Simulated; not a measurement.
# GeH3O (doublet): correlated methods under varied settings at distance Ge1–O2 = 1.786 Å

What do other methods and options give for GeH3O (doublet) at this geometry, and how long do they take?

Computed with an electronic-structure code, Gaussian basis. Level: the settings change from run to run.

25 further runs of the same task are left out: 2 for a mislabelled method, 19 that didn't finish, 4 set aside as unsound or not needed.

### Step 1. What is computed

The geometry derives from a PBE0/def2-TZVP stationary point (not a proven minimum). One bond is set to the value named and the two fragments are kept rigid. No spin-orbit coupling is included. The filled d shell of Ge may be among the frozen orbitals whatever the setting's name suggests; the logs give the count.

5 atoms, charge 0, spin multiplicity 2.

Atoms are counted from 1 here; the program's logs count them from 0.

Bond lengths: Ge1–O2 1.786 Å, Ge1–H3 1.557 Å, Ge1–H4 1.546 Å, O2–H5 0.960 Å. Angles: O2–Ge1–H3 109.0°, O2–Ge1–H4 103.7°, H3–Ge1–H4 111.8°, Ge1–O2–H5 112.6°.

### Step 2. NEVPT4(SD)(3,3)/6-31G

File in.yaml:

```yaml
crystal:
  periodic: [false, false, false]
  atoms:
    - {symbol: Ge, position_ang: [-0.035497, -0.014309, 0.323987]}
    - {symbol: O, position_ang: [0.080354, 0.109526, -1.453845]}
    - {symbol: H, position_ang: [0.751050, -1.272631, 0.795719]}
    - {symbol: H, position_ang: [0.619052, 1.292746, 0.826036]}
    - {symbol: H, position_ang: [-0.087378, -0.727459, -1.893356]}
basis:
  gaussian: {orbitals: 6-31G}
magnetization: {spin_polarized: false, initial_magnetization: 1}
correlation: {method: fic_nevpt4_sd, electrons: outside_noble_gas, active_space: {window: {electrons: 3, orbitals: 3}, states: [{multiplicity: 2, weights: [0.5, 1]}]}}
```

On the command line:

```bash
$ dft run in.yaml --threads 1 --pin off --events-out ev --progress --plain --max-ram 2393MiB
```

What it wrote:

```text
Functional definition: HF
  name "HF"
  cite "Fock, Z. Phys. 61, 126 (1930) doi:10.1007/BF01340294"
  parent pbe
  exchange = exact_x
  correlation = 0
790 factors; integrals over basis functions are off by at most 6.9e-8 eV
mean field evaluation 1: about -58544.8042 eV, gradient 3.2e1 eV
mean field evaluation 2: about -58544.8519 eV, gradient 3.2e1 eV
mean field evaluation 4: about -58547.1519 eV, gradient 2.3e0 eV
mean field evaluation 8: about -58547.1843 eV, gradient 2.0e-1 eV
mean field evaluation 16: about -58547.1845 eV, gradient 2.1e-6 eV
mean field -58547.18452414 eV, -2151.5693465552 hartree, gradient 2.1e-6 eV, S^2 0.750000; 0 other end points of the search recorded, 0 dependent functions left out
reference -58547.18452414 eV, -2151.5693465552 hartree; 22, 21 occupied and 22, 23 virtual orbitals, 790 factors
state -58547.05098534 eV, -2151.5644390949 hartree
state -58542.37665870 eV, -2151.3926607593 hartree
state -58547.05098534 eV, -2151.5644390949 hartree; corrected -58552.34780753 eV, -2151.7590937198 hartree
state -58542.37665870 eV, -2151.3926607593 hartree; corrected -58547.98031821 eV, -2151.5985914479 hartree
Total energy: -58549.43614798 eV, -2151.6520922052 hartree
```

Wall time 2 s (1 thread of Arm Neoverse V1, shared host).

From the report: 9 determinants; active occupations (of the averaged states) 1.95, 0.66, 0.39.

### Step 3. CCSD(T) on UHF/6-31G

Edit in.yaml of step 2 so:

```diff
@@ -10,3 +10,5 @@
   gaussian: {orbitals: 6-31G}
-magnetization: {spin_polarized: false, initial_magnetization: 1}
-correlation: {method: fic_nevpt4_sd, electrons: outside_noble_gas, active_space: {window: {electrons: 3, orbitals: 3}, states: [{multiplicity: 2, weights: [0.5, 1]}]}}
+magnetization: {spin_polarized: true, initial_magnetization: 1}
+hamiltonian: {pseudopotentials: {relativity: scalar}}
+correlation: {method: ccsd_t, electrons: outside_noble_gas}
+scf: {lower_state_search: full}
```

The command is unchanged.

What it wrote:

```text
Functional definition: HF
  name "HF"
  cite "Fock, Z. Phys. 61, 126 (1930) doi:10.1007/BF01340294"
  parent pbe
  exchange = exact_x
  correlation = 0
427 factors; integrals over basis functions are off by at most 3.8e-4 eV
mean field evaluation 1: about -59018.8942 eV, gradient 2.3e1 eV
mean field evaluation 2: about -59018.9388 eV, gradient 2.3e1 eV
mean field evaluation 4: about -59021.1796 eV, gradient 1.6e0 eV
mean field evaluation 8: about -59021.2190 eV, gradient 2.9e-1 eV
mean field evaluation 16: about -59021.2212 eV, gradient 2.2e-6 eV
mean field evaluation 32: about -59020.9972 eV, gradient 2.1e0 eV
mean field evaluation 64: about -59020.9120 eV, gradient 2.9e0 eV
mean field evaluation 96: about -59016.1281 eV, gradient 4.3e-3 eV
mean field -59021.22121066 eV, -2168.9898734710 hartree, gradient 2.2e-6 eV, S^2 0.753017; 3 other end points of the search recorded, 0 dependent functions left out
15 core orbitals not correlated: weight in the atoms' cores, before any rotation towards them, 0.984 or more for the frozen orbitals, at most 0.013 for the correlated occupied ones
reference -59021.22121066 eV, -2168.9898734710 hartree; 7, 6 occupied and 22, 23 virtual orbitals, 427 factors
second order -4.75139976 eV of doubles, -0.00000000 eV of singles
cycle   1  -4.89270796 eV  change   -1.4e-1 eV  update   7.7e-2
cycle   2  -5.11007997 eV  change   -2.2e-1 eV  update   2.6e-2
cycle   3  -5.18893692 eV  change   -7.9e-2 eV  update   1.6e-2
cycle   4  -5.18855642 eV  change    3.8e-4 eV  update   5.1e-3
cycle   5  -5.18726832 eV  change    1.3e-3 eV  update   2.7e-3
cycle   6  -5.18756378 eV  change   -3.0e-4 eV  update   1.1e-3
cycle   7  -5.18743142 eV  change    1.3e-4 eV  update   3.5e-4
cycle   8  -5.18748055 eV  change   -4.9e-5 eV  update   1.4e-4
cycle   9  -5.18752810 eV  change   -4.8e-5 eV  update   5.7e-5
cycle  10  -5.18751048 eV  change    1.8e-5 eV  update   2.6e-5
cycle  11  -5.18752083 eV  change   -1.0e-5 eV  update   1.1e-5
perturbative correction -0.08692435 eV, -0.0031944109 hartree
Total energy: -59026.49565584 eV, -2169.1837057562 hartree
Relativity: scalar
```

Run time: 1.5 s. Hardware: 1 thread of Arm Neoverse V1, shared host.

From the report: ⟨S²⟩ of the determinant 0.753 (pure doublet: 0.75); correlation -5.2744 eV; T1 0.018; largest double amplitude 0.03.

### Step 4. MP2 on ROHF/cc-pVDZ

Edit in.yaml of step 3 so:

```diff
@@ -9,6 +9,4 @@
 basis:
-  gaussian: {orbitals: 6-31G}
-magnetization: {spin_polarized: true, initial_magnetization: 1}
-hamiltonian: {pseudopotentials: {relativity: scalar}}
-correlation: {method: ccsd_t, electrons: outside_noble_gas}
-scf: {lower_state_search: full}
+  gaussian: {orbitals: cc-pVDZ}
+magnetization: {spin_polarized: false, initial_magnetization: 1}
+correlation: {method: mp2, electrons: outside_noble_gas}
```

Launched as before.

What it wrote:

```text
Functional definition: HF
  name "HF"
  cite "Fock, Z. Phys. 61, 126 (1930) doi:10.1007/BF01340294"
  parent pbe
  exchange = exact_x
  correlation = 0
584 factors; integrals over basis functions are off by at most 1.1e-3 eV
mean field evaluation 1: about -58554.4015 eV, gradient 3.2e1 eV
mean field evaluation 2: about -58554.4050 eV, gradient 3.2e1 eV
mean field evaluation 4: about -58556.7190 eV, gradient 2.6e0 eV
mean field evaluation 8: about -58556.7601 eV, gradient 1.5e-1 eV
mean field -58556.76036596 eV, -2151.9212522511 hartree, gradient 3.2e-6 eV, S^2 0.750000; 0 other end points of the search recorded, 0 dependent functions left out
mean field evaluation 16: about -58556.7544 eV, gradient 1.9e0 eV
15 core orbitals not correlated: weight in the atoms' cores, before any rotation towards them, 0.992 or more for the frozen orbitals, at most 0.007 for the correlated occupied ones
reference -58556.76036596 eV, -2151.9212522511 hartree; 7, 6 occupied and 34, 35 virtual orbitals, 584 factors
second order -7.51393981 eV of doubles, -0.02584606 eV of singles
Total energy: -58564.30015183 eV, -2152.1983342712 hartree
```

It took 1 s on 1 thread of Arm Neoverse V1, shared host.

### Step 5. CCSDT(Q) on ROHF/STO-3G

Edit in.yaml of step 4 so:

```diff
@@ -9,4 +9,5 @@
 basis:
-  gaussian: {orbitals: cc-pVDZ}
+  gaussian: {orbitals: STO-3G}
 magnetization: {spin_polarized: false, initial_magnetization: 1}
-correlation: {method: mp2, electrons: outside_noble_gas}
+correlation: {method: ccsdt_q, electrons: outside_noble_gas}
+scf: {lower_state_search: off}
```

Launched as before.

What it wrote:

```text
Functional definition: HF
  name "HF"
  cite "Fock, Z. Phys. 61, 126 (1930) doi:10.1007/BF01340294"
  parent pbe
  exchange = exact_x
  correlation = 0
these checks for a lower state are left out or cut short: stability, starts, cluster_reference, orbital_swaps, neighbouring_geometries, increment
364 factors; integrals over basis functions are off by at most 5.3e-8 eV
mean field evaluation 1: about -57884.9387 eV, gradient 1.9e1 eV
mean field evaluation 2: about -57884.9744 eV, gradient 1.9e1 eV
mean field evaluation 4: about -57886.4210 eV, gradient 2.0e0 eV
mean field evaluation 8: about -57886.4528 eV, gradient 2.8e-2 eV
mean field -57886.45276278 eV, -2127.2879021851 hartree, gradient 1.4e-6 eV, S^2 0.750000; 0 other end points of the search recorded, 0 dependent functions left out
15 core orbitals not correlated, not the lowest: weight in the atoms' cores, before any rotation towards them, 0.806 or more for the frozen orbitals, at most 0.215 for the correlated occupied ones
reference -57886.45276278 eV, -2127.2879021851 hartree; 7, 6 occupied and 4, 5 virtual orbitals, 364 factors
second order -1.83724762 eV of doubles, -0.00520206 eV of singles
cycle   1  -2.23666667 eV  change   -3.9e-1 eV  update   7.8e-2
cycle   2  -2.47256301 eV  change   -2.4e-1 eV  update   3.3e-2
cycle   3  -2.58123897 eV  change   -1.1e-1 eV  update   2.3e-2
cycle   4  -2.59694143 eV  change   -1.6e-2 eV  update   9.4e-3
cycle   5  -2.59641384 eV  change    5.3e-4 eV  update   5.8e-3
cycle   6  -2.59643742 eV  change   -2.4e-5 eV  update   2.2e-3
cycle   7  -2.59664119 eV  change   -2.0e-4 eV  update   1.0e-3
cycle   8  -2.59651113 eV  change    1.3e-4 eV  update   4.3e-4
cycle   9  -2.59664600 eV  change   -1.3e-4 eV  update   1.8e-4
cycle  10  -2.59669309 eV  change   -4.7e-5 eV  update   8.9e-5
cycle  11  -2.59667787 eV  change    1.5e-5 eV  update   4.4e-5
cycle  12  -2.59669702 eV  change   -1.9e-5 eV  update   2.0e-5
cycle  13  -2.59669720 eV  change   -1.8e-7 eV  update   8.8e-6
cycle  14  -2.59670377 eV  change   -6.6e-6 eV  update   4.2e-6
cycle  15  -2.59670829 eV  change   -4.5e-6 eV  update   2.1e-6
cycle  16  -2.59670909 eV  change   -8.0e-7 eV  update   8.6e-7
perturbative correction 0.00154213 eV, 0.0000566722 hartree
Total energy: -57889.04792974 eV, -2127.3832728118 hartree
Checks for a lower state left out: stability, starts, cluster_reference, orbital_swaps, neighbouring_geometries, increment
```

Wall time 0.72 s (1 thread of Arm Neoverse V1, shared host).

From the report: correlation -2.5952 eV; T1 0.022; largest double amplitude 0.05.

### Step 6. CCSD on ROHF/def2-mTZVP

Edit in.yaml of step 5 so:

```diff
@@ -9,5 +9,5 @@
 basis:
-  gaussian: {orbitals: STO-3G}
+  gaussian: {orbitals: def2-mTZVP}
 magnetization: {spin_polarized: false, initial_magnetization: 1}
-correlation: {method: ccsdt_q, electrons: outside_noble_gas}
-scf: {lower_state_search: off}
+correlation: {method: ccsd, electrons: outside_noble_gas}
+output: {forces: true}
```

The command is unchanged.

What it wrote:

```text
Functional definition: HF
  name "HF"
  cite "Fock, Z. Phys. 61, 126 (1930) doi:10.1007/BF01340294"
  parent pbe
  exchange = exact_x
  correlation = 0
659 factors; integrals over basis functions are off by at most 1.0e-3 eV
mean field evaluation 1: about -58555.5640 eV, gradient 3.6e1 eV
mean field evaluation 2: about -58555.5758 eV, gradient 3.6e1 eV
mean field evaluation 4: about -58558.2139 eV, gradient 2.9e0 eV
mean field evaluation 8: about -58558.2605 eV, gradient 2.6e-1 eV
mean field evaluation 16: about -58556.6454 eV, gradient 2.9e1 eV
mean field evaluation 32: about -58553.1477 eV, gradient 8.9e-2 eV
mean field -58558.26079534 eV, -2151.9763920140 hartree, gradient 1.8e-6 eV, S^2 0.750000; 0 other end points of the search recorded, 0 dependent functions left out
15 core orbitals not correlated: weight in the atoms' cores, before any rotation towards them, 0.991 or more for the frozen orbitals, at most 0.008 for the correlated occupied ones
reference -58558.26079534 eV, -2151.9763920140 hartree; 7, 6 occupied and 47, 48 virtual orbitals, 659 factors
second order -7.57455093 eV of doubles, -0.02397990 eV of singles
cycle   1  -7.73406996 eV  change   -1.4e-1 eV  update   8.1e-2
cycle   2  -8.00051788 eV  change   -2.7e-1 eV  update   2.7e-2
cycle   3  -8.08489828 eV  change   -8.4e-2 eV  update   1.7e-2
cycle   4  -8.08136926 eV  change    3.5e-3 eV  update   5.6e-3
cycle   5  -8.08173175 eV  change   -3.6e-4 eV  update   3.3e-3
cycle   6  -8.08261339 eV  change   -8.8e-4 eV  update   1.2e-3
cycle   7  -8.08234122 eV  change    2.7e-4 eV  update   4.7e-4
cycle   8  -8.08243566 eV  change   -9.4e-5 eV  update   1.6e-4
cycle   9  -8.08248062 eV  change   -4.5e-5 eV  update   6.2e-5
cycle  10  -8.08244989 eV  change    3.1e-5 eV  update   2.7e-5
cycle  11  -8.08246649 eV  change   -1.7e-5 eV  update   1.3e-5
cycle  12  -8.08246400 eV  change    2.5e-6 eV  update   4.8e-6
cycle  13  -8.08246637 eV  change   -2.4e-6 eV  update   2.4e-6
the calculation of the forces begins
Total energy: -58566.34326171 eV, -2152.2734171746 hartree
Atom 0 at    -0.035497    -0.014309     0.323987 Å, force    -0.103884    -0.024227     0.245171 eV/Å
Atom 1 at     0.080354     0.109526    -1.453845 Å, force     0.068725     0.341928    -0.104521 eV/Å
Atom 2 at     0.751050    -1.272631     0.795719 Å, force     0.059069    -0.129562     0.074877 eV/Å
Atom 3 at     0.619052     1.292746     0.826036 Å, force     0.055577     0.164268     0.073422 eV/Å
Atom 4 at    -0.087378    -0.727459    -1.893356 Å, force    -0.079487    -0.352407    -0.288950 eV/Å
Dipole moment:    -0.087518    -0.271452     0.142567 e Å
```

Wall time 9 s (1 thread of Arm Neoverse V1, shared host).

From the report: correlation -8.0825 eV; T1 0.020; largest double amplitude 0.02.

### Step 7. All runs side by side

Where basis and cores are those of an earlier UCCSDT(Q)/cc-pVDZ run (-58565.1434 eV), and the state is the same kind, the miss against it is given.

| level | correlated | functions | energy (eV) | from UCCSDT(Q) (meV) | time |
| --- | --- | --- | --- | --- | --- |
| NEVPT4(SD)(3,3)/6-31G (mean of several states) | outside noble gas | 44 | -58549.4361 |  | 2 s |
| CCSD(T) on UHF/6-31G (relativity set) | outside noble gas | 44 | -59026.4957 |  | 1.5 s |
| MP2 on ROHF/cc-pVDZ | outside noble gas | 56 | -58564.3002 | 843.3 | 1 s |
| CCSDT(Q) on ROHF/STO-3G | outside noble gas | 26 | -57889.0479 |  | 0.72 s |
| CCSD on ROHF/def2-mTZVP | outside noble gas | 69 | -58566.3433 |  | 9 s |

### Step 8. What came out

| quantity | value |
| --- | --- |
| runs | 5 |
| quickest | CCSDT(Q) on ROHF/STO-3G, 0.72 s |
| slowest | CCSD on ROHF/def2-mTZVP, 9 s |

Total energies in different bases, with other cores or another treatment of relativity can't be set against each other. CCSD on ROHF/def2-mTZVP took 13 times as long as CCSDT(Q) on ROHF/STO-3G; the jobs differ in more than the method.
